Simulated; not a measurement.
# ZrAu: from a guess to a relaxed structure, part 2 of 3

The task: take a trial cell of ZrAu to zero force and stress.

DFT PBE, scalar-relativistic, plane waves, PAW.

## (3) Coarse relaxation

Contents of input.yaml:

```yaml
crystal:
  lattice:
    - [3.165656, 0.0, 0.0]
    - [0.0, 5.036718, 0.0]
    - [0.0, 0.0, 14.0]
  atoms:
    - { symbol: Zr, position: [0.5, 0.5, 0.5] }
    - { symbol: Au, position: [0.0, 0.0, 0.5] }
  periodic: [true, true, false]
basis:
  ecutwfc: 420
kpoints:
  mp_grid: { grid: [6, 4, 1] }
hamiltonian:
  xc: pbe
scf:
  occupations: { method: gaussian, width: 0.1 }
  lower_state_search: "off"
output:
  forces: true
  stress: true
  eigenvalues: true
relax:
  adjacent_minimum: "off"
  f_tol: 0.04
  max_steps: 70
  cell: { stress_2d_tol: 0.16 }
```

Started as:

```console
$ dft run input.yaml --threads 1 --pin off --max-ram 2048MiB --backend cpu --events-out ev --progress --plain --runs-dir out
```

Log:

```text
Warning: crystal.periodic: the lattice vector that does not repeat stood 0.000° off the slab's normal, 14.000 Å along it as the deck builds it. The run solves the slab on a vector along the normal, 23.800 Å long, with every atom where it was (on the deck's vector they left 14.00 Å outside them, and the widest stretch free of ions among them is 0.00 Å). A fractional position that the run reports is one of the run's cell, which starts as this one, and not of the deck's: it goes into a deck with that cell's vectors. The slab on that cell runs as it stands in a deck that lists each atom with its symbol and moment, types crystal.periodic and leaves out crystal.checkpoint, crystal.saddle_side, crystal.structure_sha256, crystal.space_group, crystal.setting, crystal.reduce_to_primitive, crystal.supercell, crystal.defects and each atom's wyckoff. Where those keys changed the vectors of the plane, lay the indices of each lattice_plane and lattice_line anew on these rows. Along the normal they count this vector already. An outside_sphere can name other atoms there (type this run's as sites). In the order of the run's atom list the slab is: crystal.lattice: [[3.165656, 0.0, 0.0], [0.0, 5.036718, 0.0], [0.0, 0.0, 23.8]]; position: [0.5, 0.5, 0.2941176470588235]; position: [0.0, 0.0, 0.2941176470588235];
Warning: RAYON_NUM_THREADS=1 ignored (pool sized by the plan → 1); use --threads N
crystal.periodic: the lattice vector that does not repeat stood 0.000° off the slab's normal, 14.000 Å along it as the deck builds it. The run solves the slab on a vector along the normal, 23.800 Å long, with every atom where it was (on the deck's vector they left 14.00 Å outside them, and the widest stretch free of ions among them is 0.00 Å). A fractional position that the run reports is one of the run's cell, which starts as this one, and not of the deck's: it goes into a deck with that cell's vectors. The slab on that cell runs as it stands in a deck that lists each atom with its symbol and moment, types crystal.periodic and leaves out crystal.checkpoint, crystal.saddle_side, crystal.structure_sha256, crystal.space_group, crystal.setting, crystal.reduce_to_primitive, crystal.supercell, crystal.defects and each atom's wyckoff. Where those keys changed the vectors of the plane, lay the indices of each lattice_plane and lattice_line anew on these rows. Along the normal they count this vector already. An outside_sphere can name other atoms there (type this run's as sites). In the order of the run's atom list the slab is: crystal.lattice: [[3.165656, 0.0, 0.0], [0.0, 5.036718, 0.0], [0.0, 0.0, 23.8]]; position: [0.5, 0.5, 0.2941176470588235]; position: [0.0, 0.0, 0.2941176470588235];
Engine: dft, aarch64-unknown-linux-gnu
Pseudopotentials: kind: paw
Pseudopotential: Zr, paw, valence charge 12, recommended cutoff 420 eV (normal), Zr.paw
Pseudopotential: Au, paw, valence charge 19, recommended cutoff 420 eV (normal), Au.paw
Functional definition: PBE
  parameter kappa = 0.804
  parameter beta = 0.06672455060314922
  exchange = pbe_x(kappa = kappa, mu = beta*pi^2/3)
  correlation = pbe_c(beta = beta)
Crystal: 2 atoms, lattice volume = 379.479 Å³
Basis set: ecut = 420 eV, 7405 PW (Γ), exchange–correlation on 48×72×320 points (8 copies of the dense FFT grid, shifted against one another)
Bands: 20, of which v1, the nominal top of the filled ones, is band 16 counted from 1 (15 counted from 0)
Symmetry: 8 space group operations
Space group: Pmmm (ITA 47), of the structure as read, at distance tolerance 7.2e-5 Å
k-points: 12 of 24
Non-local potential: Zr, projectors of the file, l = 0: 3, l = 1: 2, l = 2: 2, l = 3: 2
Non-local potential: Au, projectors of the file, l = 0: 3, l = 1: 2, l = 2: 2, l = 3: 1
PAW form: soft (Blöchl's): semilocal exchange-correlation on the pseudo side does not see the compensation charge
PAW one-centre angular grid: Zr, 590 points (default); XC on 64 Gauss nodes
PAW one-centre angular grid: Au, 590 points (default); XC on 64 Gauss nodes
Initial density: superposition of atomic densities (neutral atoms: chi_scale 0, normalization atom), corrected by the library's trained network
Initial wavefunctions: pseudopotential atomic-orbital guess
Functional: x = pbe(κ = 0.804, μ = 0.2195149727645171), c = pbe(β = 0.06672455060314922)
SCF iter   1: F=—  HF=-17331.194679 eV  |F-HF|=—  |Δ(HF+E_count)|=         —  Δρ=3.66e-3  dr2=5.63e-2  ethr=1.77e-3  ⟨swp⟩=11.1  Hψ=1734  notcnv=0
preconditioner: auto → LDOS  [metal: Δε(μ)=0.067 eV  Ē_g=4.595 eV  σ=0.100 eV  W_gap=0.34  n_scr=30 (ndim 8)  ℏωp=7.4 eV  f_vac=0.791  D(μ)=3.66/eV (n_scr^D=16)  β→1.0]
SCF iter   2: F=—  HF=-17331.191115 eV  |F-HF|=—  |Δ(HF+E_count)|=   3.56e-3  Δρ=1.46e-3  dr2=5.88e-3  ethr=1.82e-4  ⟨swp⟩=3.8  Hψ=619  notcnv=0  defer=1
SCF iter   3: F=—  HF=-17331.192993 eV  |F-HF|=—  |Δ(HF+E_count)|=   1.88e-3  Δρ=6.71e-4  dr2=2.49e-3  ethr=1.90e-5  ⟨swp⟩=2.9  Hψ=473  notcnv=0  defer=1
SCF iter   4: F=—  HF=-17331.192858 eV  |F-HF|=—  |Δ(HF+E_count)|=   1.35e-4  Δρ=3.43e-4  dr2=9.13e-4  ethr=8.04e-6  ⟨swp⟩=2.5  Hψ=351  notcnv=0  defer=1
SCF iter   5: F=—  HF=-17331.192775 eV  |F-HF|=—  |Δ(HF+E_count)|=   8.35e-5  Δρ=7.00e-5  dr2=3.81e-5  ethr=2.95e-6  ⟨swp⟩=2.9  Hψ=409  notcnv=0  defer=1
SCF iter   6: F=—  HF=-17331.192809 eV  |F-HF|=—  |Δ(HF+E_count)|=   3.39e-5  Δρ=2.77e-5  dr2=5.78e-6  ethr=1.23e-7  ⟨swp⟩=3.2  Hψ=454  notcnv=0  defer=1
SCF iter   7: F=—  HF=-17331.192810 eV  |F-HF|=—  |Δ(HF+E_count)|=   1.60e-6  Δρ=1.29e-5  dr2=9.55e-7  ethr=1.86e-8  ⟨swp⟩=2.6  Hψ=390  notcnv=0  defer=1
iter 8 did not close the SCF: its close was put off until two iterations running show no level that it waits for move by more than its bar (scf_convergence_deferred on its scf_iter line)
SCF iter   8: F=-17331.192812 eV  HF=-17331.192812 eV  |F-HF|=1.62e-7  |Δ(HF+E_count)|=   2.01e-6  Δρ=3.79e-6  dr2=6.55e-8  ethr=3.23e-10  ⟨swp⟩=9.8  Hψ=1616  notcnv=0
iter 9 did not close the SCF: its close was put off until two iterations running show no level that it waits for move by more than its bar (scf_convergence_deferred on its scf_iter line)
SCF iter   9: F=-17331.192812 eV  HF=-17331.192812 eV  |F-HF|=3.32e-9  |Δ(HF+E_count)|=   1.87e-7  Δρ=9.49e-7  dr2=6.52e-9  ethr=2.11e-10  ⟨swp⟩=3.9  Hψ=923  notcnv=0
SCF iter  10: F=-17331.192812 eV  HF=-17331.192812 eV  |F-HF|=4.58e-9  |Δ(HF+E_count)|=   1.98e-9  Δρ=3.19e-7  dr2=2.85e-10  ethr=2.10e-11  ⟨swp⟩=3.0  Hψ=896  notcnv=0
SCF 1 converged in 10 iterations: F = -17331.192812 eV  dr2 = 2.85e-10
relax step   1: F+E_penalty+E_count = -17331.19281231 eV  Δ(F+E_penalty+E_count) = +0.000e0 eV  max|allowed force component| = 1.578e-30 eV/Å  Δτ_max = 0.0000 Å  P = -4.841 N/m  Ω = 379.479 Å³  fix = [c, alpha, beta]  reactions: c +0.000 N/m  (10 SCF iters, dr2 threshold 1.00e-7 eV, accepted)
Crystal: 2 atoms, lattice volume = 347.674 Å³
Basis set: ecut = 420 eV, 6753 PW (Γ), exchange–correlation on 48×72×320 points (8 copies of the dense FFT grid, shifted against one another)
Initial density: handed on by an earlier stage of this run
Initial wavefunctions: those handed on with the density
iter 1 solved again at ethr=8.37e-4 eV; its pass at ethr=3.10e-3 eV (dr2=2.60e-1 eV) is discarded
SCF iter   1: F=—  HF=-17331.543356 eV  |F-HF|=—  |Δ(HF+E_count)|=         —  Δρ=6.02e-3  dr2=2.63e-1  ethr=8.37e-4  ⟨swp⟩=1.5  Hψ=1809  notcnv=0
preconditioner: auto → LDOS  [insulator: Δε(μ)=0.145 eV  Ē_g=4.870 eV  σ=0.100 eV  W_gap=0.51  n_scr=30 (ndim 8)  ℏωp=7.7 eV  f_vac=0.790  D(μ)=3.92/eV (n_scr^D=20)  ε∞_Penn≈3.5  β→1.0]
SCF iter   2: F=—  HF=-17331.525211 eV  |F-HF|=—  |Δ(HF+E_count)|=   1.81e-2  Δρ=6.71e-3  dr2=1.83e-1  ethr=8.37e-4  ⟨swp⟩=2.8  Hψ=453  notcnv=0
SCF iter   3: F=—  HF=-17331.493383 eV  |F-HF|=—  |Δ(HF+E_count)|=   3.18e-2  Δρ=1.11e-3  dr2=7.01e-3  ethr=5.90e-4  ⟨swp⟩=2.5  Hψ=510  notcnv=0  defer=1
SCF iter   4: F=—  HF=-17331.493490 eV  |F-HF|=—  |Δ(HF+E_count)|=   1.07e-4  Δρ=4.33e-4  dr2=1.69e-3  ethr=2.26e-5  ⟨swp⟩=2.8  Hψ=433  notcnv=0  defer=1
SCF iter   5: F=—  HF=-17331.493422 eV  |F-HF|=—  |Δ(HF+E_count)|=   6.77e-5  Δρ=1.35e-4  dr2=1.05e-4  ethr=5.47e-6  ⟨swp⟩=2.5  Hψ=369  notcnv=0  defer=1
SCF iter   6: F=—  HF=-17331.493485 eV  |F-HF|=—  |Δ(HF+E_count)|=   6.28e-5  Δρ=4.92e-5  dr2=1.94e-5  ethr=3.40e-7  ⟨swp⟩=2.9  Hψ=407  notcnv=0  defer=1
SCF iter   7: F=—  HF=-17331.493486 eV  |F-HF|=—  |Δ(HF+E_count)|=   1.05e-6  Δρ=1.77e-5  dr2=1.01e-6  ethr=6.25e-8  ⟨swp⟩=3.3  Hψ=439  notcnv=0  defer=1
SCF iter   8: F=-17331.493488 eV  HF=-17331.493488 eV  |F-HF|=1.35e-7  |Δ(HF+E_count)|=   1.43e-6  Δρ=4.16e-6  dr2=5.61e-8  ethr=6.45e-10  ⟨swp⟩=12.8  Hψ=1524  notcnv=0
SCF 2 converged in 8 iterations: F = -17331.493488 eV  dr2 = 5.61e-8
relax step   2: F+E_penalty+E_count = -17331.49348788 eV  Δ(F+E_penalty+E_count) = -3.007e-1 eV  max|allowed force component| = 1.578e-30 eV/Å  Δτ_max = 0.0000 Å  P = -1.917 N/m  Ω = 347.674 Å³  energy of the carried Pulay correction = +8.567e-4 eV  fix = [c, alpha, beta]  reactions: c +0.000 N/m  (8 SCF iters, dr2 threshold 2.00e-7 eV, accepted)
Crystal: 2 atoms, lattice volume = 328.670 Å³
Basis set: ecut = 420 eV, 6385 PW (Γ), exchange–correlation on 48×72×320 points (8 copies of the dense FFT grid, shifted against one another)
iter 1 solved again at ethr=3.25e-4 eV; its pass at ethr=3.10e-3 eV (dr2=1.01e-1 eV) is discarded
SCF iter   1: F=—  HF=-17331.537731 eV  |F-HF|=—  |Δ(HF+E_count)|=         —  Δρ=3.69e-3  dr2=1.03e-1  ethr=3.25e-4  ⟨swp⟩=2.1  Hψ=1664  notcnv=0
preconditioner: auto → LDOS  [metal: Δε(μ)=0.066 eV  Ē_g=5.350 eV  σ=0.100 eV  W_gap=0.36  n_scr=30 (ndim 8)  ℏωp=7.9 eV  f_vac=0.791  D(μ)=3.83/eV (n_scr^D=20)  β→1.0]
SCF iter   2: F=—  HF=-17331.525163 eV  |F-HF|=—  |Δ(HF+E_count)|=   1.26e-2  Δρ=3.56e-3  dr2=4.32e-2  ethr=3.25e-4  ⟨swp⟩=2.6  Hψ=420  notcnv=0
SCF iter   3: F=—  HF=-17331.518054 eV  |F-HF|=—  |Δ(HF+E_count)|=   7.11e-3  Δρ=9.51e-4  dr2=5.71e-3  ethr=1.39e-4  ⟨swp⟩=2.6  Hψ=524  notcnv=0
SCF iter   4: F=—  HF=-17331.517441 eV  |F-HF|=—  |Δ(HF+E_count)|=   6.13e-4  Δρ=3.35e-4  dr2=1.10e-3  ethr=1.84e-5  ⟨swp⟩=2.5  Hψ=403  notcnv=0
SCF iter   5: F=—  HF=-17331.517332 eV  |F-HF|=—  |Δ(HF+E_count)|=   1.09e-4  Δρ=1.05e-4  dr2=9.41e-5  ethr=3.54e-6  ⟨swp⟩=2.7  Hψ=328  notcnv=0
SCF iter   6: F=—  HF=-17331.517368 eV  |F-HF|=—  |Δ(HF+E_count)|=   3.62e-5  Δρ=3.05e-5  dr2=3.67e-6  ethr=3.04e-7  ⟨swp⟩=2.9  Hψ=403  notcnv=0
SCF iter   7: F=—  HF=-17331.517373 eV  |F-HF|=—  |Δ(HF+E_count)|=   5.01e-6  Δρ=1.11e-5  dr2=3.22e-7  ethr=1.18e-8  ⟨swp⟩=3.1  Hψ=460  notcnv=0
iter 8 did not close the SCF: its close was put off until two iterations running show no level that it waits for move by more than its bar (scf_convergence_deferred on its scf_iter line)
SCF iter   8: F=-17331.517373 eV  HF=-17331.517373 eV  |F-HF|=5.31e-8  |Δ(HF+E_count)|=   1.71e-7  Δρ=2.21e-6  dr2=2.59e-8  ethr=6.45e-10  ⟨swp⟩=11.5  Hψ=1447  notcnv=0
iter 9 did not close the SCF: its close was put off until two iterations running show no level that it waits for move by more than its bar (scf_convergence_deferred on its scf_iter line)
SCF iter   9: F=-17331.517373 eV  HF=-17331.517373 eV  |F-HF|=3.83e-9  |Δ(HF+E_count)|=   5.57e-8  Δρ=9.70e-7  dr2=2.54e-9  ethr=8.36e-11  ⟨swp⟩=3.3  Hψ=899  notcnv=0
SCF iter  10: F=-17331.517373 eV  HF=-17331.517373 eV  |F-HF|=6.98e-10  |Δ(HF+E_count)|=   3.10e-9  Δρ=6.16e-7  dr2=1.08e-9  ethr=8.20e-12  ⟨swp⟩=3.8  Hψ=981  notcnv=0
SCF 3 converged in 10 iterations: F = -17331.517373 eV  dr2 = 1.08e-9
relax step   3: F+E_penalty+E_count = -17331.51737346 eV  Δ(F+E_penalty+E_count) = -2.389e-2 eV  max|allowed force component| = 1.578e-30 eV/Å  Δτ_max = 0.0000 Å  P = +1.279 N/m  Ω = 328.670 Å³  energy of the carried Pulay correction = +1.397e-3 eV  fix = [c, alpha, beta]  reactions: c +0.000 N/m  (10 SCF iters, dr2 threshold 2.00e-7 eV, accepted)
[... 12 lines left out ...]
relax step   4: F+E_penalty+E_count = -17331.52896297 eV  Δ(F+E_penalty+E_count) = -1.159e-2 eV  max|allowed force component| = 1.578e-30 eV/Å  Δτ_max = 0.0000 Å  P = +0.034 N/m  Ω = 334.911 Å³  energy of the carried Pulay correction = +1.212e-3 eV  fix = [c, alpha, beta]  reactions: c +0.000 N/m  (7 SCF iters, dr2 threshold 2.00e-7 eV, accepted)
[... 12 lines left out ...]
relax step   5: F+E_penalty+E_count = -17331.53147659 eV  Δ(F+E_penalty+E_count) = -2.514e-3 eV  max|allowed force component| = 1.467e-28 eV/Å  Δτ_max = 0.0000 Å  P = +0.011 N/m  Ω = 334.839 Å³  energy of the carried Pulay correction = +1.205e-3 eV  fix = [c, alpha, beta]  reactions: c +0.000 N/m  (7 SCF iters, dr2 threshold 1.36e-7 eV, accepted)
[... 11 lines left out ...]
relax step   6: F+E_penalty+E_count = -17331.53277478 eV  Δ(F+E_penalty+E_count) = -1.298e-3 eV  max|allowed force component| = 4.733e-30 eV/Å  Δτ_max = 0.0000 Å  P = -0.061 N/m  Ω = 335.102 Å³  energy of the carried Pulay correction = +1.192e-3 eV  fix = [c, alpha, beta]  reactions: c +0.000 N/m  (6 SCF iters, dr2 threshold 1.24e-7 eV, accepted)
[... 18 lines left out ...]
relax step   7: F+E_penalty+E_count = -17331.50281577 eV  Δ(F+E_penalty+E_count) = +2.996e-2 eV  max|allowed force component| = 5.522e-30 eV/Å  Δτ_max = 0.0000 Å  P = -0.011 N/m  Ω = 334.307 Å³  energy of the carried Pulay correction = +1.148e-3 eV  fix = [c, alpha, beta]  (11 SCF iters, dr2 threshold 1.71e-7 eV, rejected (line search))
[... 17 lines left out ...]
relax step   8: F+E_penalty+E_count = -17331.53454628 eV  Δ(F+E_penalty+E_count) = -1.771e-3 eV  max|allowed force component| = 0.000e0 eV/Å  Δτ_max = 0.0000 Å  P = -0.063 N/m  Ω = 334.379 Å³  energy of the carried Pulay correction = +1.193e-3 eV  fix = [c, alpha, beta]  reactions: c +0.000 N/m  (11 SCF iters, accepted)
[... 12 lines left out ...]
relax step   9: F+E_penalty+E_count = -17331.53508782 eV  Δ(F+E_penalty+E_count) = -5.415e-4 eV  max|allowed force component| = 3.155e-30 eV/Å  Δτ_max = 0.0000 Å  P = +0.033 N/m  Ω = 334.153 Å³  energy of the carried Pulay correction = +1.208e-3 eV  fix = [c, alpha, beta]  reactions: c +0.000 N/m  (7 SCF iters, dr2 threshold 1.11e-7 eV, accepted)
Basis set: ecut = 420 eV, 6511 PW (Γ), exchange–correlation on 40×72×320 points (8 copies of the dense FFT grid, shifted against one another)
Initial wavefunctions: pseudopotential atomic-orbital guess (no wavefunctions were taken with the density)
iter 1 solved again at ethr=1.71e-7 eV; its pass at ethr=3.10e-3 eV (dr2=5.31e-5 eV) is discarded
SCF iter   1: F=—  HF=-17331.533999 eV  |F-HF|=—  |Δ(HF+E_count)|=         —  Δρ=8.59e-5  dr2=3.69e-6  ethr=1.71e-7  ⟨swp⟩=7.1  Hψ=2949  notcnv=0
preconditioner: auto → LDOS  [metal: Δε(μ)=0.041 eV  Ē_g=5.376 eV  σ=0.100 eV  W_gap=0.23  n_scr=30 (ndim 8)  ℏωp=7.9 eV  f_vac=0.792  D(μ)=3.35/eV (n_scr^D=16)  β→1.0]
SCF iter   2: F=—  HF=-17331.533999 eV  |F-HF|=—  |Δ(HF+E_count)|=   4.88e-8  Δρ=2.03e-5  dr2=9.73e-7  ethr=1.19e-8  ⟨swp⟩=2.8  Hψ=479  notcnv=0
SCF iter   3: F=—  HF=-17331.533971 eV  |F-HF|=—  |Δ(HF+E_count)|=   2.81e-5  Δρ=1.33e-5  dr2=6.89e-7  ethr=3.14e-9  ⟨swp⟩=3.3  Hψ=538  notcnv=0
SCF iter   4: F=—  HF=-17331.533971 eV  |F-HF|=—  |Δ(HF+E_count)|=   6.35e-8  Δρ=5.09e-6  dr2=9.25e-8  ethr=2.22e-9  ⟨swp⟩=2.8  Hψ=372  notcnv=0
SCF iter   5: F=—  HF=-17331.533971 eV  |F-HF|=—  |Δ(HF+E_count)|=   8.61e-9  Δρ=8.33e-7  dr2=2.99e-9  ethr=2.98e-10  ⟨swp⟩=3.2  Hψ=504  notcnv=0
SCF iter   6: F=-17331.533971 eV  HF=-17331.533971 eV  |F-HF|=5.24e-10  |Δ(HF+E_count)|=   2.60e-9  Δρ=2.34e-7  dr2=1.93e-10  ethr=1.00e-12  ⟨swp⟩=10.6  Hψ=1665  notcnv=0
SCF 10 converged in 6 iterations: F = -17331.533971 eV  dr2 = 1.93e-10
relax step  10: F+E_penalty+E_count = -17331.53397093 eV  Δ(F+E_penalty+E_count) = +1.117e-3 eV  max|allowed force component| = 1.972e-31 eV/Å  Δτ_max = 0.0000 Å  P = +0.030 N/m  Ω = 334.153 Å³  fix = [c, alpha, beta]  reactions: c +0.000 N/m  stress off target by 7.97e-2 N/m on what of the cell is left free  SCF on the basis re-selected at this cell (its energy is not comparable with the rows above)  (6 SCF iters)
basis re-selected at this cell: Δ(F+E_penalty+E_count) = +1.117e-3 eV, ΔP = -0.003 N/m vs the last step (what re-selecting the basis moved, of the pressure what is left beyond the Pulay correction that the steps carried, after the strain that the cell walked since its last selection, with what the two solves' SCF thresholds leave and, on support functions, any second-order correction that the steps lacked; it is no measure of the basis error at this ecutwfc). The dense FFT grid was sized anew with the basis: this SCF ran on 20×36×160 points, the steps before it on 24×36×160, so part of this shift can come from that change (see relax.cell in the input reference). This SCF's stress stands 7.97e-2 N/m from its target on what of the cell is left free (relax.cell.stress_2d_tol is 1.60e-1 N/m) and its largest allowed force component is 1.97e-31 eV/Å (relax.f_tol is 4.00e-2 eV/Å): within both
SCF converged after 6 iterations
Free energy (F): -17331.533971 eV
Harris-Foulkes:  -17331.533971 eV  (|F-HF|=5.24e-10)
Internal energy: -17331.517231 eV  (E = F + TS)
E sigma→0 (E₀):  -17331.525601 eV
Entropy (-TS):   -0.016740 eV (-8.370 meV/atom)
Fermi energy:    -3.947346 eV
--- Per-component energies (eV) ---
  E_band       = -992.946046
  E_kinetic    = 936.096785
  E_local      = -35995.957385  (includes V_loc(G=0)·N_el)
  E_nonlocal   = 152.559249
  E_hartree    = 17409.937337
  E_xc         = -388.529092
  E_vxc        = -464.476859  (∫ρ·V_xc dr)
  E_paw        = -12659.750782  (= ΣΔE_a)
  E_vpaw       = -441.044021  (= ΣTr[D̂ρ^β])
  E_aug_tail   = 0.001434  (compensation charges beyond the density's cutoff)
  E_ewald      = 13214.125224
  E_smearing   = -0.016740  (= −TS)
  E_closure    = -0.000000  (closes the sum)
  Σ components = -17331.533971   (vs F -17331.533971, Δ=0.00e0)
--- Forces (eV/Å), atoms counted from 1 ---
  atom   1  Zr     0.00000000     0.00000000     0.00000000
  atom   2  Au    -0.00000000     0.00000000     0.00000000
  max |Σ_I F_I| component: 3.94e-31 eV/Å
--- 2D stress c σ (N/m, compression-positive) ---
       -0.019486       0.000000       0.000000
        0.000000       0.079747       0.000000
        0.000000       0.000000       0.000000
  P = ½ c Tr σ = 0.0301 N/m
--- Band table (eV; the first three rows and the last of 12) ---
  k-point 0: bands = ["-109.6949", "-61.2522", "-61.0874", "-60.9291", "-53.3126", "-31.5883", "-31.3380", "-30.5391", "-10.7442", "-9.5879", "-8.5588", "-8.0906", "-7.7467", "-7.1094", "-4.6078", "-3.7922", "-3.5271", "-2.3063", "-1.4862", "-0.4427"]
  k-point 1: bands = ["-109.6949", "-61.2529", "-61.0874", "-60.9291", "-53.3103", "-31.5888", "-31.3588", "-30.5414", "-10.3436", "-9.2159", "-8.4385", "-7.9048", "-7.6782", "-7.1022", "-5.2752", "-4.3251", "-3.6684", "-2.9661", "-1.8491", "-0.4735"]
  k-point 2: bands = ["-109.6949", "-61.2535", "-61.0874", "-60.9291", "-53.3081", "-31.5893", "-31.3794", "-30.5437", "-10.0094", "-8.3020", "-8.2947", "-7.6989", "-7.4181", "-7.0949", "-6.7486", "-4.7626", "-4.1212", "-3.6047", "-1.2616", "-0.9051"]
  k-point 11: bands = ["-109.6915", "-61.2428", "-61.1888", "-60.9207", "-53.1812", "-31.6437", "-31.4588", "-31.2076", "-9.8695", "-9.5720", "-8.7500", "-8.2860", "-7.2308", "-4.3900", "-4.0804", "-2.5588", "-2.1122", "-1.9642", "-1.3291", "0.4282"]
--- Relaxed structure (9 steps of the walk, 8 accepted, 1 SCFs on fresh bases) ---
  F+E_penalty+E_count = -17331.53397093 eV   max|allowed force component| = 1.972e-31 eV/Å   (the final SCF, on the basis selected at the relaxed cell)
  cell:  # Å, volume = 334.1527 Å³
    - [2.9167535367633395, 0.0, 0.0]
    - [0.0, 4.813580460989176, 0.0]
    - [0.0, 0.0, 23.8]
  atoms:
    - { symbol: Zr, position: [0.5, 0.5, 0.2941176470588235] }
    - { symbol: Au, position: [0.0, 0.0, 0.2941176470588235] }
```

Wall time 76 s (1 thread of Arm Neoverse V1, shared host); peak memory 0.54 GiB.

Step by step:

| step | energy from step 1 (eV/cell) | largest force component (eV/Å) | area (Å²) |
| --- | --- | --- | --- |
| 1 | 0.0000 | 0.0000 | 15.945 |
| 2 | -0.3007 | 0.0000 | 14.608 |
| 3 | -0.3246 | 0.0000 | 13.810 |
| 4 | -0.3362 | 0.0000 | 14.072 |
| 5 | -0.3387 | 0.0000 | 14.069 |
| 6 | -0.3400 | 0.0000 | 14.080 |
| 7 | -0.3100 | 0.0000 | 14.046 |
| 8 | -0.3417 | 0.0000 | 14.050 |
| 9 | -0.3423 | 0.0000 | 14.040 |
| 10 | -0.3412 | 0.0000 | 14.040 |

Step 1 is the start. The plane-wave basis is chosen anew at step 10, where the geometry repeats and the energy can jump. Not accepted: step 7. The program itself set the box along c to 23.8 Å, to cut off the images.

|  | before | after |
| --- | --- | --- |
| a (Å) | 3.166 | 2.917 |
| b (Å) | 5.037 | 4.814 |
| γ (°) | 90.0 | 90.0 |
| area (Å²/atom) | 7.97 | 7.02 |
| thickness between outermost nuclei (Å) | 0.00 | 0.00 |
| shortest distance (Å) | 2.974 | 2.814 |
| layer group | pmmm (No. 37) | pmmm (No. 37) |

(Part 2 of 3 ends here.)
